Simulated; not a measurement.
CrAuS2 under changes of volume

One of the cells (19.299 Å³/atom); the others are scaled copies at fixed shape and fractional positions:

```xyz
4
Lattice="1.7706 1.0223 7.1080 -1.7706 1.0223 7.1080 0.0000 -2.0445 7.1080" Properties=species:S:1:pos:R:3 pbc="T T T"
Au    0.0000    0.0000    0.0000
Cr    0.0000    0.0000   10.6620
S     0.0000    0.0000    2.2962
S     0.0000    0.0000   19.0279
```

The cell comes from a database or a generator and needn't be the stable form of this composition.

```yaml
Program: an electronic-structure code
Functional: LDA
Potentials_or_basis: built-in PAW
Cutoff: "420 eV (not typed: the program's choice for these potentials)"
k_mesh: 9 × 9 × 9
Occupations: fermi-dirac, width 0.05 eV
Spin: collinear spin, ferromagnetic start
Starting_moments: "[0.0, 3.0, 0.0, 0.0] μB"
```

```csv
volume (Å³/atom),energy over the lowest point (meV/atom),pressure (GPa),gap on the mesh (eV),largest force (eV/Å)
18.141,0.00,-1.0,0.15,0.360
18.527,4.91,-3.2,0.23,0.332
18.913,?,?,?,?
19.299,29.39,-6.9,0.35,0.289
19.685,47.86,-8.4,0.40,0.273
20.071,69.84,-9.8,0.45,0.261
20.457,94.92,-11.0,0.49,0.250
```

**Question.** What does the run at 18.913 Å³/atom give?

**Answer.** Energy over the lowest point 14.90 meV/atom; pressure -5.1 GPa; gap on the mesh 0.29 eV; largest force 0.309 eV/Å.

Worked out: A Birch-Murnaghan fit of order 3 (a polynomial in V^(-2/3)) to the other rows has its minimum at 18.00 Å³/atom, just outside them, with B0 = V·E''(V) = 116 GPa and B' = 4.7 at fixed shape and positions, which overstates the stiffness. It gives 14.90 meV/atom at 18.913 Å³/atom, against the run's 14.90, and -dE/dV = -5.1 GPa, against -5.1. A parabola through the other rows of the gap, of slope 3.05 eV per unit of ln V there, gives 0.29 eV, against the run's 0.29.

Energies are extrapolated to zero smearing.

Caveats: odd divisions of the mesh miss points on the zone boundary, where band edges often lie, so the gap on the mesh can be too wide; spin-orbit coupling is left out, which moves the levels of the heavy elements; a cell with one magnetic atom can't hold antiferromagnetic order, which such compounds often take; the PAW data sets come from PBE, with cores solved anew for the run's functional, which leaves a small shift of forces and pressure.

A mesh can miss the band edges.

Cost: 7 timed runs behind this (LDA single point; inputs of 4 atoms) needed 11 to 15 s of wall time each (median 14 s), on 2 threads of Intel Xeon Platinum 8375C (Ice Lake). Launch command: `dft run input.yaml --threads 2 --pin off --max-ram 5632MiB --backend cpu --events-out ev --progress --plain --runs-dir out`. The hosts were shared, so the times are rough. The program was a development build.
